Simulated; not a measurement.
**C6H19HfN3Se: one molecule under many settings**

How do the results and run time of C6H19HfN3Se respond when the settings are drawn wide?

Computed with an electronic-structure code, Gaussian basis. Level: the settings change from run to run.

## (1) The molecule

The geometry comes from an earlier relaxation with PBE0-D4 in a triple-zeta def2 set; it is a stationary point, not always the lowest conformer. Hf takes a core potential in def2 sets; no spin-orbit term is included.

SMILES `C[N](C)[Hf]([SeH])([N](C)C)[N](C)C`, 30 atoms, charge 0, spin multiplicity 1.

Atoms are counted from 1 here; the program's logs count them from 0.

Bond lengths: C1–N2 1.443 Å, C1–H12 1.100 Å, C1–H13 1.092 Å, C1–H14 1.100 Å, N2–C3 1.448 Å, N2–Hf4 2.039 Å, C3–H15 1.099 Å, C3–H16 1.100 Å, C3–H17 1.096 Å, Hf4–Se5 2.637 Å, Hf4–N6 2.032 Å, Hf4–N9 2.038 Å, Se5–H18 1.472 Å, N6–C7 1.449 Å, N6–C8 1.443 Å, C7–H19 1.100 Å, C7–H20 1.099 Å, C7–H21 1.097 Å and more. Angles: N2–C1–H12 111.5°, N2–C1–H13 110.8°, N2–C1–H14 111.7°, H12–C1–H13 107.6°, H12–C1–H14 107.1°, H13–C1–H14 108.0°, C1–N2–C3 111.8°, C1–N2–Hf4 129.2°, C3–N2–Hf4 118.9°, N2–C3–H15 111.7°, N2–C3–H16 111.6°, N2–C3–H17 111.1°, H15–C3–H16 107.7°, H15–C3–H17 106.8°, H16–C3–H17 107.7°, N2–Hf4–Se5 110.9°, N2–Hf4–N6 109.2°, N2–Hf4–N9 108.3° and more.

## (2) B97/def2-SVP

Set apart from the defaults: a point charge of 2.00 e beside it.

in.yaml

```yaml
crystal:
  periodic: [false, false, false]
  atoms:
    - {symbol: C, position_ang: [1.968126, 1.427717, 1.493828]}
    - {symbol: N, position_ang: [0.587574, 1.440973, 1.074348]}
    - {symbol: C, position_ang: [-0.191012, 2.410777, 1.815983]}
    - {symbol: Hf, position_ang: [-0.322397, 0.366779, -0.400182]}
    - {symbol: Se, position_ang: [-1.607304, 1.957174, -2.065773]}
    - {symbol: N, position_ang: [-1.753067, -0.818489, 0.422087]}
    - {symbol: C, position_ang: [-2.455733, -1.729145, -0.458993]}
    - {symbol: C, position_ang: [-2.219453, -0.913398, 1.784092]}
    - {symbol: N, position_ang: [1.096024, -0.747655, -1.348722]}
    - {symbol: C, position_ang: [1.188579, -2.172390, -1.550068]}
    - {symbol: C, position_ang: [2.170736, -0.035964, -2.006699]}
    - {symbol: H, position_ang: [2.062551, 1.170428, 2.558949]}
    - {symbol: H, position_ang: [2.538719, 0.690542, 0.924255]}
    - {symbol: H, position_ang: [2.444741, 2.409485, 1.354198]}
    - {symbol: H, position_ang: [0.204891, 3.428788, 1.693017]}
    - {symbol: H, position_ang: [-0.202412, 2.183774, 2.892162]}
    - {symbol: H, position_ang: [-1.230694, 2.430206, 1.469281]}
    - {symbol: H, position_ang: [-0.342921, 2.454790, -2.631096]}
    - {symbol: H, position_ang: [-2.307073, -2.777874, -0.163735]}
    - {symbol: H, position_ang: [-3.536483, -1.532278, -0.465260]}
    - {symbol: H, position_ang: [-2.106798, -1.624453, -1.494251]}
    - {symbol: H, position_ang: [-3.291171, -0.680196, 1.860545]}
    - {symbol: H, position_ang: [-1.675070, -0.218615, 2.427301]}
    - {symbol: H, position_ang: [-2.076153, -1.925706, 2.188835]}
    - {symbol: H, position_ang: [1.144224, -2.436605, -2.616875]}
    - {symbol: H, position_ang: [0.371357, -2.689297, -1.041522]}
    - {symbol: H, position_ang: [2.132488, -2.574309, -1.153819]}
    - {symbol: H, position_ang: [2.164414, -0.197223, -3.093836]}
    - {symbol: H, position_ang: [2.087600, 1.046527, -1.841199]}
    - {symbol: H, position_ang: [3.155736, -0.344383, -1.626862]}
basis:
  gaussian: {orbitals: def2-SVP, point_charges: [{charge: 2.00, position_ang: [6.302, 0.163, -0.623]}]}
hamiltonian: {xc: {name: B97}}
```

Run with:

```
> dft run in.yaml --threads 11 --pin off --events-out ev --progress --plain --max-ram 174080MiB --backend cuda --devices 0, --max-vram 75GiB
```

What it wrote:

```text
Functional definition: B97
  name "B97"
  cite "Becke, J. Chem. Phys. 107, 8554 (1997) doi:10.1063/1.475007"
  parameter cx = 0.1943
  parameter cx0 = 0.8094
  parameter cx1 = 0.5073
  parameter cx2 = 0.7481
  parameter css0 = 0.1737
  parameter css1 = 2.3487
  parameter css2 = -2.4868
  parameter cos0 = 0.9454
  parameter cos1 = 0.7471
  parameter cos2 = -4.5961
  exchange = spin_sum(e_x_unif_s*poly(b97_u_x, cx0, cx1, cx2)) + cx*exact_x
  correlation = spin_sum(e_c_pw_same_spin*poly(b97_u_same, css0, css1, css2))
      + integral(e_c_pw_opposite_spin*poly(b97_u_opposite, cos0, cos1, cos2))
3289 factors; their error is unknown
mean field evaluation 1: about -77617.8218 eV, gradient 9.4e1 eV
mean field evaluation 2: about -77551.6749 eV, gradient 1.9e2 eV
mean field evaluation 4: about -77639.1370 eV, gradient 1.2e1 eV
mean field evaluation 8: about -77639.5589 eV, gradient 1.3e-1 eV
mean field evaluation 16: about -77639.5953 eV, gradient 5.6e-4 eV
mean field -77639.59527276 eV, -2853.2025002660 hartree, gradient 6.1e-5 eV, S^2 0.000000; 0 other end points of the search recorded, 0 dependent functions left out
reference -77639.59532179 eV, -2853.2025020678 hartree; 61, 61 occupied and 224, 224 virtual orbitals, 3289 factors
Total energy: -77639.59532179 eV, -2853.2025020678 hartree
```

It took 2.3 s on 1 × H100 with 11 threads of AMD EPYC 7R13, shared host; peak host memory 1.1 GiB.

## (3) RPBE/def2-TZVPP

Options: multiplicity 3, a grid of angular degree 47, D3(BJ) dispersion.

in.yaml: that of step 2 with these lines changed.

```diff
@@ -34,3 +34,5 @@
 basis:
-  gaussian: {orbitals: def2-SVP, point_charges: [{charge: 2.00, position_ang: [6.302, 0.163, -0.623]}]}
-hamiltonian: {xc: {name: B97}}
+  gaussian: {orbitals: def2-TZVPP, final_grid: {core_spheres: 20, valence_spheres: 16, degree: 47}}
+magnetization: {spin_polarized: true, initial_magnetization: 2}
+hamiltonian: {xc: {name: RPBE}, dispersion: d3bj}
+output: {forces: true}
```

Launched as before.

What it wrote:

```text
Functional definition: RPBE
  name "RPBE"
  cite "Hammer, Hansen & Nørskov, Phys. Rev. B 59, 7413 (1999) doi:10.1103/PhysRevB.59.7413"
  cite "Perdew, Burke & Ernzerhof, Phys. Rev. Lett. 77, 3865 (1996) doi:10.1103/PhysRevLett.77.3865"
  parameter kappa = 0.804
  parameter beta = 0.06672455060314922
  exchange = rpbe_x(kappa = kappa, mu = beta*pi^2/3)
  correlation = pbe_c(beta = beta)
3411 factors; their error is unknown
mean field evaluation 1: about -77614.0978 eV, gradient 9.8e1 eV
mean field evaluation 2: about -77055.0701 eV, gradient 3.1e2 eV
mean field evaluation 4: about -77634.2495 eV, gradient 6.5e1 eV
mean field evaluation 8: about -77658.2123 eV, gradient 1.6e1 eV
mean field evaluation 16: about -77660.4435 eV, gradient 6.4e0 eV
mean field evaluation 32: about -77660.6251 eV, gradient 9.5e-5 eV
mean field evaluation 64: about -77660.4464 eV, gradient 3.2e0 eV
mean field evaluation 96: about -77659.5043 eV, gradient 3.9e0 eV
mean field evaluation 128: about -77660.5567 eV, gradient 6.2e-3 eV
mean field -77660.62506207 eV, -2853.9753307688 hartree, gradient 2.8e-6 eV, S^2 2.003976; 10 other end points of the search recorded, 0 dependent functions left out
the calculation of the forces begins
reference -77660.62513381 eV, -2853.9753334051 hartree; 62, 60 occupied and 587, 589 virtual orbitals, 3411 factors
Total energy: -77664.93446209 eV, -2854.1336982984 hartree
Atom 0 at     1.968126     1.427717     1.493828 Å, force     0.043493    -0.026647    -0.171800 eV/Å
Atom 1 at     0.587574     1.440973     1.074348 Å, force     0.210964     0.574114     0.531781 eV/Å
Atom 2 at    -0.191012     2.410777     1.815983 Å, force    -0.119020    -0.124908     0.085273 eV/Å
Atom 3 at    -0.322397     0.366779    -0.400182 Å, force    -0.504204     1.501666    -0.935186 eV/Å
Atom 4 at    -1.607304     1.957174    -2.065773 Å, force    -0.369042    -0.930895     0.940827 eV/Å
Atom 5 at    -1.753067    -0.818489     0.422087 Å, force    -0.812665    -1.477932     0.828813 eV/Å
Atom 6 at    -2.455733    -1.729145    -0.458993 Å, force     0.132230     0.198593    -0.085581 eV/Å
Atom 7 at    -2.219453    -0.913398     1.784092 Å, force     0.222205     0.077214    -0.125195 eV/Å
Atom 8 at     1.096024    -0.747655    -1.348722 Å, force     0.415381    -0.766526    -0.776938 eV/Å
Atom 9 at     1.188579    -2.172390    -1.550068 Å, force    -0.059204     0.054814     0.218916 eV/Å
Atom 10 at     2.170736    -0.035964    -2.006699 Å, force    -0.122548     0.191830     0.149988 eV/Å
Atom 11 at     2.062551     1.170428     2.558949 Å, force    -0.002254    -0.036994     0.244868 eV/Å
Atom 12 at     2.538719     0.690542     0.924255 Å, force     0.054921    -0.158909    -0.148635 eV/Å
Atom 13 at     2.444741     2.409485     1.354198 Å, force     0.094324     0.233261     0.011980 eV/Å
Atom 14 at     0.204891     3.428788     1.693017 Å, force     0.093810     0.205603    -0.024722 eV/Å
Atom 15 at    -0.202412     2.183774     2.892162 Å, force     0.020346    -0.012236     0.286989 eV/Å
Atom 16 at    -1.230694     2.430206     1.469281 Å, force    -0.203604    -0.052586    -0.141676 eV/Å
Atom 17 at    -0.342921     2.454790    -2.631096 Å, force     1.168743     0.944386    -0.985757 eV/Å
Atom 18 at    -2.307073    -2.777874    -0.163735 Å, force     0.018435    -0.236371     0.141632 eV/Å
Atom 19 at    -3.536483    -1.532278    -0.465260 Å, force    -0.392391     0.080614     0.004831 eV/Å
Atom 20 at    -2.106798    -1.624453    -1.494251 Å, force     0.091001     0.099683    -0.080114 eV/Å
Atom 21 at    -3.291171    -0.680196     1.860545 Å, force    -0.299344     0.036633    -0.010440 eV/Å
Atom 22 at    -1.675070    -0.218615     2.427301 Å, force     0.151501     0.146663     0.083190 eV/Å
Atom 23 at    -2.076153    -1.925706     2.188835 Å, force    -0.030454    -0.265996     0.129722 eV/Å
Atom 24 at     1.144224    -2.436605    -2.616875 Å, force    -0.002312    -0.064523    -0.244068 eV/Å
Atom 25 at     0.371357    -2.689297    -1.041522 Å, force    -0.198400    -0.066197     0.101001 eV/Å
Atom 26 at     2.132488    -2.574309    -1.153819 Å, force     0.272426    -0.123207     0.057779 eV/Å
Atom 27 at     2.164414    -0.197223    -3.093836 Å, force    -0.004926    -0.055143    -0.207571 eV/Å
Atom 28 at     2.087600     1.046527    -1.841199 Å, force    -0.099380     0.167055     0.045484 eV/Å
Atom 29 at     3.155736    -0.344383    -1.626862 Å, force     0.229968    -0.113059     0.074611 eV/Å
Dipole moment:     0.448424    -0.465468     0.494326 e Å
```

It took 19 s on 1 × H100 with 11 threads of AMD EPYC 7R13, shared host; peak host memory 2.1 GiB.

Largest force 1.879 eV/Å, dipole 3.91 D, ⟨S²⟩ 2.004.

## (4) B3LYP5/def2-TZVPP

in.yaml: that of step 3 with these lines changed.

```diff
@@ -34,5 +34,3 @@
 basis:
-  gaussian: {orbitals: def2-TZVPP, final_grid: {core_spheres: 20, valence_spheres: 16, degree: 47}}
-magnetization: {spin_polarized: true, initial_magnetization: 2}
-hamiltonian: {xc: {name: RPBE}, dispersion: d3bj}
-output: {forces: true}
+  gaussian: {orbitals: def2-TZVPP}
+hamiltonian: {xc: {name: B3LYP5}}
```

Same command.

What it wrote:

```text
Functional definition: B3LYP5
  name "B3LYP5"
  cite "Stephens, Devlin, Chabalowski & Frisch, J. Phys. Chem. 98, 11623 (1994) doi:10.1021/j100096a001"
  cite "Becke, Phys. Rev. A 38, 3098 (1988) doi:10.1103/PhysRevA.38.3098"
  cite "Lee, Yang & Parr, Phys. Rev. B 37, 785 (1988) doi:10.1103/PhysRevB.37.785"
  cite "Vosko, Wilk & Nusair, Can. J. Phys. 58, 1200 (1980) doi:10.1139/p80-159"
  parameter a0 = 0.2
  parameter ax = 0.72
  parameter ac = 0.81
  exchange = (1 - a0 - ax)*slater_x + ax*b88_x + a0*exact_x
  correlation = (1 - ac)*vwn5_c + ac*lyp_c
3448 factors; their error is unknown
mean field evaluation 1: about -77622.8000 eV, gradient 1.2e2 eV
mean field evaluation 2: about -77498.1758 eV, gradient 2.6e2 eV
mean field evaluation 4: about -77654.8253 eV, gradient 1.9e1 eV
mean field evaluation 8: about -77655.7934 eV, gradient 5.4e-1 eV
mean field evaluation 16: about -77656.0908 eV, gradient 6.0e-3 eV
mean field -77656.09082845 eV, -2853.8087007566 hartree, gradient 6.1e-5 eV, S^2 0.000000; 0 other end points of the search recorded, 0 dependent functions left out
reference -77656.09128997 eV, -2853.8087177172 hartree; 61, 61 occupied and 588, 588 virtual orbitals, 3448 factors
Total energy: -77656.09128997 eV, -2853.8087177172 hartree
```

It took 2.5 s on 1 × H100 with 11 threads of AMD EPYC 7R13, shared host; peak host memory 1.2 GiB.

## (5) r2SCANh/def2-mTZVP

This run has atoms shaken by 0.03 Å.

in.yaml

```yaml
crystal:
  periodic: [false, false, false]
  atoms:
    - {symbol: C, position_ang: [1.935068, 1.414028, 1.450065]}
    - {symbol: N, position_ang: [0.595593, 1.409390, 1.033842]}
    - {symbol: C, position_ang: [-0.221247, 2.388375, 1.807734]}
    - {symbol: Hf, position_ang: [-0.346850, 0.383815, -0.329813]}
    - {symbol: Se, position_ang: [-1.643401, 1.949827, -2.054157]}
    - {symbol: N, position_ang: [-1.703623, -0.841280, 0.429462]}
    - {symbol: C, position_ang: [-2.460819, -1.767110, -0.470945]}
    - {symbol: C, position_ang: [-2.191903, -0.914750, 1.787126]}
    - {symbol: N, position_ang: [1.097695, -0.786704, -1.384387]}
    - {symbol: C, position_ang: [1.176178, -2.210344, -1.520951]}
    - {symbol: C, position_ang: [2.201091, -0.045343, -2.003096]}
    - {symbol: H, position_ang: [2.078833, 1.202602, 2.534427]}
    - {symbol: H, position_ang: [2.543576, 0.694642, 0.901733]}
    - {symbol: H, position_ang: [2.460854, 2.436352, 1.364297]}
    - {symbol: H, position_ang: [0.195609, 3.481116, 1.671005]}
    - {symbol: H, position_ang: [-0.250859, 2.263300, 2.862632]}
    - {symbol: H, position_ang: [-1.235006, 2.467032, 1.439363]}
    - {symbol: H, position_ang: [-0.320069, 2.448600, -2.626532]}
    - {symbol: H, position_ang: [-2.263655, -2.755488, -0.169731]}
    - {symbol: H, position_ang: [-3.519662, -1.550495, -0.480038]}
    - {symbol: H, position_ang: [-2.162733, -1.589874, -1.438448]}
    - {symbol: H, position_ang: [-3.267815, -0.681049, 1.806009]}
    - {symbol: H, position_ang: [-1.703130, -0.202553, 2.429020]}
    - {symbol: H, position_ang: [-2.084604, -1.925055, 2.196319]}
    - {symbol: H, position_ang: [1.104024, -2.417051, -2.635982]}
    - {symbol: H, position_ang: [0.376508, -2.707740, -1.014536]}
    - {symbol: H, position_ang: [2.119582, -2.568652, -1.114881]}
    - {symbol: H, position_ang: [2.192726, -0.205070, -3.082517]}
    - {symbol: H, position_ang: [2.109721, 1.018467, -1.844195]}
    - {symbol: H, position_ang: [3.191025, -0.356962, -1.606043]}
basis:
  gaussian: {orbitals: def2-mTZVP}
hamiltonian: {xc: {name: r2SCANh}}
output: {forces: true}
```

Launched as before.

What it wrote:

```text
Functional definition: r2SCANh
  name "r2SCANh"
  cite "Bursch, Neugebauer, Ehlert & Grimme, J. Chem. Phys. 156, 134105 (2022) doi:10.1063/5.0086040"
  cite "Furness, Kaplan, Ning, Perdew & Sun, J. Phys. Chem. Lett. 11, 8208 (2020) doi:10.1021/acs.jpclett.0c02405"
  cite "Furness, Kaplan, Ning, Perdew & Sun, J. Phys. Chem. Lett. 11, 9248 (2020) doi:10.1021/acs.jpclett.0c03077"
  parent r2scan
  parameter a = 0.1
  parameter k0 = 0.174
  parameter k1 = 0.065
  parameter a1 = 4.9479
  exchange = (1 - a)*r2scan_x(k0 = k0, k1 = k1, a1 = a1) + a*exact_x
  correlation = r2scan_c
2942 factors; integrals over basis functions are off by at most 1.3e-3 eV
mean field evaluation 1: about -77626.3623 eV, gradient 1.2e2 eV
mean field evaluation 2: about -77515.1698 eV, gradient 2.4e2 eV
mean field evaluation 4: about -77655.2623 eV, gradient 1.9e1 eV
mean field evaluation 8: about -77656.1745 eV, gradient 9.2e-1 eV
mean field evaluation 16: about -77656.3551 eV, gradient 1.1e-3 eV
mean field -77656.35511576 eV, -2853.8184131361 hartree, gradient 8.1e-5 eV, S^2 0.000000; 0 other end points of the search recorded, 0 dependent functions left out
the calculation of the forces begins
reference -77656.35513414 eV, -2853.8184138115 hartree; 61, 61 occupied and 239, 239 virtual orbitals, 2942 factors
Total energy: -77656.35513414 eV, -2853.8184138115 hartree
Atom 0 at     1.935068     1.414028     1.450065 Å, force     2.323100     1.228419     1.037316 eV/Å
Atom 1 at     0.595593     1.409390     1.033842 Å, force    -0.771416     1.895727     2.282722 eV/Å
Atom 2 at    -0.221247     2.388375     1.807734 Å, force     1.391228     2.152867    -1.816863 eV/Å
Atom 3 at    -0.346850     0.383815    -0.329813 Å, force     0.807786    -1.449914    -3.366994 eV/Å
Atom 4 at    -1.643401     1.949827    -2.054157 Å, force     0.778348     0.264443    -0.193036 eV/Å
Atom 5 at    -1.703623    -0.841280     0.429462 Å, force    -1.302956    -0.816903     0.152998 eV/Å
Atom 6 at    -2.460819    -1.767110    -0.470945 Å, force     0.213339     1.893478     2.224707 eV/Å
Atom 7 at    -2.191903    -0.914750     1.787126 Å, force    -0.788346    -0.320643    -0.374950 eV/Å
Atom 8 at     1.097695    -0.786704    -1.384387 Å, force    -0.953932     1.940215     1.526975 eV/Å
Atom 9 at     1.176178    -2.210344    -1.520951 Å, force     0.454762     0.717167    -1.925167 eV/Å
Atom 10 at     2.201091    -0.045343    -2.003096 Å, force    -0.221528    -1.202140     0.241798 eV/Å
Atom 11 at     2.078833     1.202602     2.534427 Å, force    -0.323465    -0.231613    -0.379793 eV/Å
Atom 12 at     2.543576     0.694642     0.901733 Å, force    -0.057643    -0.035918    -0.068248 eV/Å
Atom 13 at     2.460854     2.436352     1.364297 Å, force    -0.782787    -1.047821    -0.295566 eV/Å
Atom 14 at     0.195609     3.481116     1.671005 Å, force    -0.518194    -1.848517     0.043617 eV/Å
Atom 15 at    -0.250859     2.263300     2.862632 Å, force     0.131133    -0.733408     1.055438 eV/Å
Atom 16 at    -1.235006     2.467032     1.439363 Å, force    -0.422116    -0.241418    -0.193577 eV/Å
Atom 17 at    -0.320069     2.448600    -2.626532 Å, force    -0.759235    -0.289085     0.341508 eV/Å
Atom 18 at    -2.263655    -2.755488    -0.169731 Å, force     0.057837    -1.504965     0.195023 eV/Å
Atom 19 at    -3.519662    -1.550495    -0.480038 Å, force    -0.503347     0.000740     0.420566 eV/Å
Atom 20 at    -2.162733    -1.589874    -1.438448 Å, force     0.975124     0.065151    -2.498137 eV/Å
Atom 21 at    -3.267815    -0.681049     1.806009 Å, force     0.054606    -0.029843     0.116507 eV/Å
Atom 22 at    -1.703130    -0.202553     2.429020 Å, force     0.384050     0.211302     0.313496 eV/Å
Atom 23 at    -2.084604    -1.925055     2.196319 Å, force     0.124605    -0.003440     0.152622 eV/Å
Atom 24 at     1.104024    -2.417051    -2.635982 Å, force     0.264571    -0.497234     1.069066 eV/Å
Atom 25 at     0.376508    -2.707740    -1.014536 Å, force    -0.593800    -0.273800     0.301578 eV/Å
Atom 26 at     2.119582    -2.568652    -1.114881 Å, force     0.292662    -0.396394    -0.120864 eV/Å
Atom 27 at     2.192726    -0.205070    -3.082517 Å, force     0.192768    -0.020743    -0.260946 eV/Å
Atom 28 at     2.109721     1.018467    -1.844195 Å, force    -0.125218     0.503617     0.177298 eV/Å
Atom 29 at     3.191025    -0.356962    -1.606043 Å, force    -0.321937     0.070672    -0.159093 eV/Å
Dipole moment:     0.248233    -0.363670     0.595257 e Å
```

Run time: 2.6 s. Hardware: 1 × H100 with 11 threads of AMD EPYC 7R13, shared host; peak host memory 1.1 GiB.

Largest force 3.754 eV/Å, dipole 3.56 D.

## (6) B97M-V/def2-SVPD

Set apart from the defaults: atoms shaken by 0.08 Å.

in.yaml

```yaml
crystal:
  periodic: [false, false, false]
  atoms:
    - {symbol: C, position_ang: [2.064278, 1.246486, 1.507812]}
    - {symbol: N, position_ang: [0.589085, 1.471924, 0.900261]}
    - {symbol: C, position_ang: [0.031635, 2.419871, 1.826970]}
    - {symbol: Hf, position_ang: [-0.267494, 0.382559, -0.395096]}
    - {symbol: Se, position_ang: [-1.601317, 1.984509, -2.010311]}
    - {symbol: N, position_ang: [-1.679653, -0.867025, 0.344252]}
    - {symbol: C, position_ang: [-2.389880, -1.790616, -0.584395]}
    - {symbol: C, position_ang: [-2.126438, -0.985878, 1.724209]}
    - {symbol: N, position_ang: [1.095090, -0.899311, -1.255756]}
    - {symbol: C, position_ang: [1.164865, -2.278024, -1.636578]}
    - {symbol: C, position_ang: [2.107236, -0.017482, -2.047207]}
    - {symbol: H, position_ang: [2.022388, 1.084474, 2.370107]}
    - {symbol: H, position_ang: [2.485659, 0.692866, 0.940790]}
    - {symbol: H, position_ang: [2.343636, 2.304021, 1.353192]}
    - {symbol: H, position_ang: [0.111645, 3.314817, 1.586147]}
    - {symbol: H, position_ang: [-0.227181, 2.204653, 2.853990]}
    - {symbol: H, position_ang: [-1.330486, 2.612673, 1.585044]}
    - {symbol: H, position_ang: [-0.362032, 2.389072, -2.583658]}
    - {symbol: H, position_ang: [-2.293444, -2.770415, -0.154509]}
    - {symbol: H, position_ang: [-3.468163, -1.602251, -0.516055]}
    - {symbol: H, position_ang: [-1.955517, -1.533708, -1.455334]}
    - {symbol: H, position_ang: [-3.291440, -0.760871, 1.967909]}
    - {symbol: H, position_ang: [-1.676430, -0.204721, 2.485016]}
    - {symbol: H, position_ang: [-2.072315, -1.939464, 2.247495]}
    - {symbol: H, position_ang: [1.245467, -2.444838, -2.652918]}
    - {symbol: H, position_ang: [0.367276, -2.764090, -1.031737]}
    - {symbol: H, position_ang: [2.127767, -2.676479, -0.978933]}
    - {symbol: H, position_ang: [2.082393, -0.138166, -3.156142]}
    - {symbol: H, position_ang: [1.991904, 1.114175, -1.798086]}
    - {symbol: H, position_ang: [3.189429, -0.380688, -1.738035]}
basis:
  gaussian: {orbitals: def2-SVPD}
hamiltonian: {xc: {name: B97M-V}}
```

Same command.

What it wrote:

```text
Functional definition: B97M-V
  name "B97M-V"
  cite "Mardirossian & Head-Gordon, J. Chem. Phys. 142, 074111 (2015) doi:10.1063/1.4907719"
  cite "Becke, J. Chem. Phys. 107, 8554 (1997) doi:10.1063/1.475007"
  cite "Vydrov & Van Voorhis, J. Chem. Phys. 133, 244103 (2010) doi:10.1063/1.3521275"
  # Of w^i u^j: cxij and so on, Table III.
  parameter cx00 = 1.000
  parameter cx01 = 1.308
  parameter cx02 = 1.901
  parameter cx10 = 0.416
  parameter cx11 = 3.070
  parameter css00 = 1.000
  parameter css02 = -1.855
  parameter css10 = -5.668
  parameter css32 = -20.497
  parameter css42 = -20.364
  parameter cos00 = 1.000
  parameter cos01 = 1.573
  parameter cos03 = -6.298
  parameter cos10 = 2.535
  parameter cos32 = -6.427
  parameter b = 6.0
  parameter c = 0.01
  gx(w, u) = cx00 + cx01*u + cx02*u^2 + (cx10 + cx11*u)*w
  gss(w, u) = css00 + css02*u^2 + css10*w + (css32*w^3 + css42*w^4)*u^2
  gos(w, u) = cos00 + cos01*u + cos03*u^3 + cos10*w + cos32*w^3*u^2
  exchange = spin_sum(e_x_unif_s*gx(b97_w, b97_u_x))
  correlation = spin_sum(e_c_pw_mod_same_spin*gss(b97_w, b97_u_same))
      + integral(e_c_pw_mod_opposite_spin*gos(b97_w_opposite, b97_u_opposite)) + vv10(b, c)
3526 factors; their error is unknown
mean field evaluation 1: about -77603.0928 eV, gradient 9.8e1 eV
mean field evaluation 2: about -77501.4139 eV, gradient 2.2e2 eV
mean field evaluation 4: about -77626.4220 eV, gradient 1.7e1 eV
mean field evaluation 8: about -77627.2525 eV, gradient 3.2e-1 eV
mean field evaluation 16: about -77627.0707 eV, gradient 3.3e-3 eV
mean field -77627.07074139 eV, -2852.7422322276 hartree, gradient 4.2e-5 eV, S^2 0.000000; 0 other end points of the search recorded, 0 dependent functions left out
reference -77627.07086588 eV, -2852.7422368025 hartree; 61, 61 occupied and 347, 347 virtual orbitals, 3526 factors
Total energy: -77627.07086588 eV, -2852.7422368025 hartree
```

Wall time 3.4 s (1 × H100 with 11 threads of AMD EPYC 7R13, shared host); peak host memory 1.2 GiB.

(Part 1 of 2 ends here.)
